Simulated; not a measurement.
**GeNH2+ (singlet): one geometry, many settings**

What do other methods and options give for GeNH2+ (singlet) at this geometry, and how long do they take?

The runs use an electronic-structure code, Gaussian basis; the settings change from run to run.

15 further runs of the same task are left out: 6 that didn't finish, 9 set aside as unsound or not needed.

## 1. The system

The geometry is a PBE0/def2-TZVP stationary point (not a proven minimum) of the parent state, kept for this charge and spin. No spin-orbit coupling is included. The filled d shell of Ge may be among the frozen orbitals whatever the setting's name suggests; the logs give the count.

4 atoms, charge 1, spin multiplicity 1.

Atoms are counted from 1 here; the program's logs count them from 0.

Bond lengths: Ge1–N2 1.816 Å, N2–H3 1.009 Å, N2–H4 1.009 Å. Angles: Ge1–N2–H3 124.1°, Ge1–N2–H4 124.1°, H3–N2–H4 111.9°.

## 2. MP2 on RHF/cc-pVDZ

Input file in.yaml:

```yaml
crystal:
  periodic: [false, false, false]
  atoms:
    - {symbol: Ge, position_ang: [0.000000, 0.000000, 0.341103]}
    - {symbol: N, position_ang: [0.000000, 0.000000, -1.475302]}
    - {symbol: H, position_ang: [0.000000, 0.836103, -2.040604]}
    - {symbol: H, position_ang: [0.000000, -0.836103, -2.040604]}
basis:
  gaussian: {orbitals: cc-pVDZ}
total_charge: 1
magnetization: {spin_polarized: false}
correlation: {method: mp2, electrons: outside_noble_gas}
```

Started as:

```console
$ dft run in.yaml --threads 1 --pin off --events-out ev --progress --plain --max-ram 2393MiB
```

Log:

```text
Functional definition: HF
  name "HF"
  cite "Fock, Z. Phys. 61, 126 (1930) doi:10.1007/BF01340294"
  parent pbe
  exchange = exact_x
  correlation = 0
551 factors; integrals over basis functions are off by at most 1.4e-3 eV
mean field evaluation 1: about -57970.8980 eV, gradient 6.1e1 eV
mean field evaluation 2: about -57970.8985 eV, gradient 6.1e1 eV
mean field evaluation 4: about -57979.2262 eV, gradient 4.0e0 eV
mean field evaluation 8: about -57979.2945 eV, gradient 1.2e-3 eV
mean field -57979.29448115 eV, -2130.6997724049 hartree, gradient 2.4e-6 eV, S^2 0.000000; 0 other end points of the search recorded, 0 dependent functions left out
15 core orbitals not correlated: weight in the atoms' cores, before any rotation towards them, 0.998 or more for the frozen orbitals, at most 0.001 for the correlated occupied ones
reference -57979.29448115 eV, -2130.6997724049 hartree; 5, 5 occupied and 31, 31 virtual orbitals, 551 factors
second order -6.35958840 eV of doubles, -0.00000000 eV of singles
Total energy: -57985.65406955 eV, -2130.9334829678 hartree
```

It took 0.45 s on 1 thread of Arm Neoverse V2, shared host.

## 3. CCSD on UHF/cc-pVDZ

in.yaml: that of step 2 with these lines changed.

```diff
@@ -10,3 +10,3 @@
 total_charge: 1
-magnetization: {spin_polarized: false}
-correlation: {method: mp2, electrons: outside_noble_gas}
+magnetization: {spin_polarized: true, initial_magnetization: 0}
+correlation: {method: ccsd, electrons: outside_noble_gas}
```

The command is unchanged.

Log:

```text
Functional definition: HF
  name "HF"
  cite "Fock, Z. Phys. 61, 126 (1930) doi:10.1007/BF01340294"
  parent pbe
  exchange = exact_x
  correlation = 0
551 factors; integrals over basis functions are off by at most 1.4e-3 eV
mean field evaluation 1: about -57970.8980 eV, gradient 4.3e1 eV
mean field evaluation 2: about -57970.8985 eV, gradient 4.3e1 eV
mean field evaluation 4: about -57979.2262 eV, gradient 2.8e0 eV
mean field evaluation 8: about -57979.2951 eV, gradient 2.1e-2 eV
mean field evaluation 16: about -57979.2239 eV, gradient 2.8e0 eV
mean field evaluation 32: about -57977.9108 eV, gradient 2.2e0 eV
mean field evaluation 64: about -57972.1566 eV, gradient 1.1e0 eV
mean field evaluation 96: about -57977.0855 eV, gradient 1.7e0 eV
mean field evaluation 128: about -57971.3390 eV, gradient 2.5e-1 eV
mean field evaluation 160: about -57972.4803 eV, gradient 7.5e-4 eV
mean field evaluation 192: about -57970.2297 eV, gradient 4.8e-3 eV
mean field evaluation 224: about -57966.8958 eV, gradient 3.3e-2 eV
mean field evaluation 256: about -57979.2946 eV, gradient 3.6e-1 eV
mean field evaluation 288: about -57976.1790 eV, gradient 8.6e0 eV
mean field evaluation 320: about -57975.3041 eV, gradient 1.5e-2 eV
mean field -57979.29448115 eV, -2130.6997724049 hartree, gradient 2.6e-6 eV, S^2 0.000000; 8 other end points of the search recorded, 0 dependent functions left out
determinant -57979.29448115 eV, -2130.6997724049 hartree, with singles and doubles -57986.23933228 eV, -2130.9549909767 hartree
determinant -57977.11849748 eV, -2130.6198064799 hartree, with singles and doubles -57982.92763423 eV, -2130.8332883179 hartree
15 core orbitals not correlated: weight in the atoms' cores, before any rotation towards them, 0.998 or more for the frozen orbitals, at most 0.001 for the correlated occupied ones
reference -57979.29448115 eV, -2130.6997724049 hartree; 5, 5 occupied and 31, 31 virtual orbitals, 551 factors
second order -6.35958829 eV of doubles, -0.00000000 eV of singles
cycle   1  -6.94463896 eV  change    2.1e-4 eV  update   8.7e-4
cycle   2  -6.94480839 eV  change   -1.7e-4 eV  update   4.8e-4
cycle   3  -6.94446142 eV  change    3.5e-4 eV  update   2.4e-4
cycle   4  -6.94448658 eV  change   -2.5e-5 eV  update   8.3e-5
cycle   5  -6.94460470 eV  change   -1.2e-4 eV  update   3.2e-5
cycle   6  -6.94464499 eV  change   -4.0e-5 eV  update   6.3e-6
cycle   7  -6.94464490 eV  change    9.4e-8 eV  update   1.6e-6
Total energy: -57986.23912605 eV, -2130.9549833977 hartree
```

It took 3.6 s on 1 thread of Arm Neoverse V2, shared host.

From the report: ⟨S²⟩ of the determinant 0.000 (pure singlet: 0.00); correlation -6.9446 eV; T1 0.024; largest double amplitude 0.08.

## 4. CISD/6-31G*

in.yaml: that of step 3 with these lines changed.

```diff
@@ -8,5 +8,5 @@
 basis:
-  gaussian: {orbitals: cc-pVDZ}
+  gaussian: {orbitals: "6-31G*"}
 total_charge: 1
-magnetization: {spin_polarized: true, initial_magnetization: 0}
-correlation: {method: ccsd, electrons: outside_noble_gas}
+correlation: {active_space: {ras: {orbitals: [5, 0, 34], electrons: 10, max_holes: 2, max_particles: 2}, fixed_orbitals: true}}
+output: {forces: true}
```

Launched as before.

Log:

```text
Functional definition: HF
  name "HF"
  cite "Fock, Z. Phys. 61, 126 (1930) doi:10.1007/BF01340294"
  parent pbe
  exchange = exact_x
  correlation = 0
511 factors; integrals over basis functions are off by at most 6.4e-4 eV
mean field evaluation 1: about -57963.8404 eV, gradient 6.1e1 eV
mean field evaluation 2: about -57963.8565 eV, gradient 6.1e1 eV
mean field evaluation 4: about -57972.0390 eV, gradient 4.4e0 eV
mean field evaluation 8: about -57972.1126 eV, gradient 4.3e-1 eV
mean field -57972.11395158 eV, -2130.4358928104 hartree, gradient 3.0e-6 eV, S^2 0.000000; 0 other end points of the search recorded, 0 dependent functions left out
reference -57972.11395158 eV, -2130.4358928104 hartree; 20, 20 occupied and 34, 34 virtual orbitals, 511 factors
state -57978.32137628 eV, -2130.6640114605 hartree
the calculation of the forces begins
mean field evaluation 16: about -57972.1140 eV, gradient 3.0e-6 eV
Total energy: -57978.32137628 eV, -2130.6640114605 hartree
Atom 0 at     0.000000     0.000000     0.341103 Å, force     0.000000     0.000000    -1.250323 eV/Å
Atom 1 at     0.000000     0.000000    -1.475302 Å, force    -0.000000    -0.000000     1.753177 eV/Å
Atom 2 at     0.000000     0.836103    -2.040604 Å, force    -0.000000     0.400144    -0.251427 eV/Å
Atom 3 at     0.000000    -0.836103    -2.040604 Å, force     0.000000    -0.400144    -0.251427 eV/Å
Dipole moment:     0.000000    -0.000000    -0.235847 e Å
```

Run time: 1.6 s. Hardware: 1 thread of Arm Neoverse V2, shared host.

From the report: 11,235 determinants.

## 5. CASSCF(2,5)/6-31G

in.yaml: that of step 4 with these lines changed.

```diff
@@ -8,5 +8,4 @@
 basis:
-  gaussian: {orbitals: "6-31G*"}
+  gaussian: {orbitals: 6-31G}
 total_charge: 1
-correlation: {active_space: {ras: {orbitals: [5, 0, 34], electrons: 10, max_holes: 2, max_particles: 2}, fixed_orbitals: true}}
-output: {forces: true}
+correlation: {active_space: {window: {electrons: 2, orbitals: 5}, states: [{multiplicity: 1, weights: [0.5, 1]}, {multiplicity: 3, weights: [1]}], root: 0}}
```

Same command.

Log:

```text
Functional definition: HF
  name "HF"
  cite "Fock, Z. Phys. 61, 126 (1930) doi:10.1007/BF01340294"
  parent pbe
  exchange = exact_x
  correlation = 0
751 factors; integrals over basis functions are off by at most 2.7e-7 eV
mean field evaluation 1: about -57962.3656 eV, gradient 6.0e1 eV
mean field evaluation 2: about -57962.4108 eV, gradient 6.0e1 eV
mean field evaluation 4: about -57970.5118 eV, gradient 3.8e0 eV
mean field evaluation 8: about -57970.5840 eV, gradient 1.5e-1 eV
mean field -57970.58422288 eV, -2130.3796763177 hartree, gradient 9.8e-7 eV, S^2 0.000000; 0 other end points of the search recorded, 0 dependent functions left out
reference -57970.58422288 eV, -2130.3796763177 hartree; 20, 20 occupied and 22, 22 virtual orbitals, 751 factors
state -57970.74253352 eV, -2130.3854941264 hartree
state -57968.13236674 eV, -2130.2895722664 hartree
state -57968.18594126 eV, -2130.2915410936 hartree
Total energy: -57970.74253352 eV, -2130.3854941264 hartree
```

Run time: 2.8 s. Hardware: 1 thread of Arm Neoverse V2, shared host.

From the report: 25 determinants; active occupations (of the averaged states) 1.14, 0.80, 0.06, 0.00, 0.00.

## 6. BCCD on RHF/cc-pVDZ

in.yaml: that of step 5 with these lines changed.

```diff
@@ -8,4 +8,6 @@
 basis:
-  gaussian: {orbitals: 6-31G}
+  gaussian: {orbitals: cc-pVDZ}
 total_charge: 1
-correlation: {active_space: {window: {electrons: 2, orbitals: 5}, states: [{multiplicity: 1, weights: [0.5, 1]}, {multiplicity: 3, weights: [1]}], root: 0}}
+magnetization: {spin_polarized: false}
+correlation: {method: bccd, electrons: all}
+accuracy: high
```

Launched as before.

Log:

```text
Functional definition: HF
  name "HF"
  cite "Fock, Z. Phys. 61, 126 (1930) doi:10.1007/BF01340294"
  parent pbe
  exchange = exact_x
  correlation = 0
1068 factors; integrals over basis functions are off by at most 4.4e-9 eV
mean field evaluation 1: about -57970.8916 eV, gradient 6.1e1 eV
mean field evaluation 2: about -57970.8966 eV, gradient 6.1e1 eV
mean field evaluation 4: about -57979.2266 eV, gradient 4.0e0 eV
mean field evaluation 8: about -57979.2946 eV, gradient 1.2e-3 eV
mean field evaluation 16: about -57979.2182 eV, gradient 4.0e0 eV
mean field -57979.29460490 eV, -2130.6997769526 hartree, gradient 2.8e-8 eV, S^2 0.000000; 0 other end points of the search recorded, 0 dependent functions left out
reference -57979.29460490 eV, -2130.6997769526 hartree; 20, 20 occupied and 31, 31 virtual orbitals, 1068 factors
second order -7.10589577 eV of doubles, -0.00000000 eV of singles
cycle   1  -7.33043922 eV  change   -2.2e-1 eV  update   9.1e-2
cycle   2  -7.57064248 eV  change   -2.4e-1 eV  update   3.2e-2
cycle   3  -7.65767748 eV  change   -8.7e-2 eV  update   2.3e-2
cycle   4  -7.64974348 eV  change    7.9e-3 eV  update   7.8e-3
cycle   5  -7.64536587 eV  change    4.4e-3 eV  update   4.2e-3
cycle   6  -7.64565120 eV  change   -2.9e-4 eV  update   1.3e-3
cycle   7  -7.64494065 eV  change    7.1e-4 eV  update   3.5e-4
cycle   8  -7.64481406 eV  change    1.3e-4 eV  update   9.2e-5
cycle   9  -7.64482668 eV  change   -1.3e-5 eV  update   2.7e-5
cycle  10  -7.64482232 eV  change    4.4e-6 eV  update   7.2e-6
cycle  11  -7.64482443 eV  change   -2.1e-6 eV  update   2.3e-6
cycle  12  -7.64482555 eV  change   -1.1e-6 eV  update   5.6e-7
cycle  13  -7.64482589 eV  change   -3.4e-7 eV  update   2.0e-7
cycle  14  -7.64482623 eV  change   -3.5e-7 eV  update   6.5e-8
cycle  15  -7.64482619 eV  change    4.5e-8 eV  update   4.2e-8
cycle  16  -7.64482623 eV  change   -3.6e-8 eV  update   1.9e-8
cycle  17  -7.64482466 eV  change    1.6e-6 eV  update   2.3e-7
cycle  18  -7.64482452 eV  change    1.4e-7 eV  update   9.4e-8
cycle  19  -7.64482448 eV  change    4.2e-8 eV  update   3.2e-8
cycle  20  -7.64482446 eV  change    1.7e-8 eV  update   1.4e-8
cycle  21  -7.64482447 eV  change   -5.5e-9 eV  update   5.7e-9
cycle  22  -7.64482446 eV  change    6.5e-9 eV  update   2.2e-9
cycle  23  -7.64482446 eV  change    1.5e-9 eV  update  8.4e-10
Total energy: -57986.93942936 eV, -2130.9807190697 hartree
```

Wall time 3.7 s (1 thread of Arm Neoverse V2, shared host).

From the report: correlation -7.6448 eV; largest double amplitude 0.08.

(Continued in part 2 of 2.)
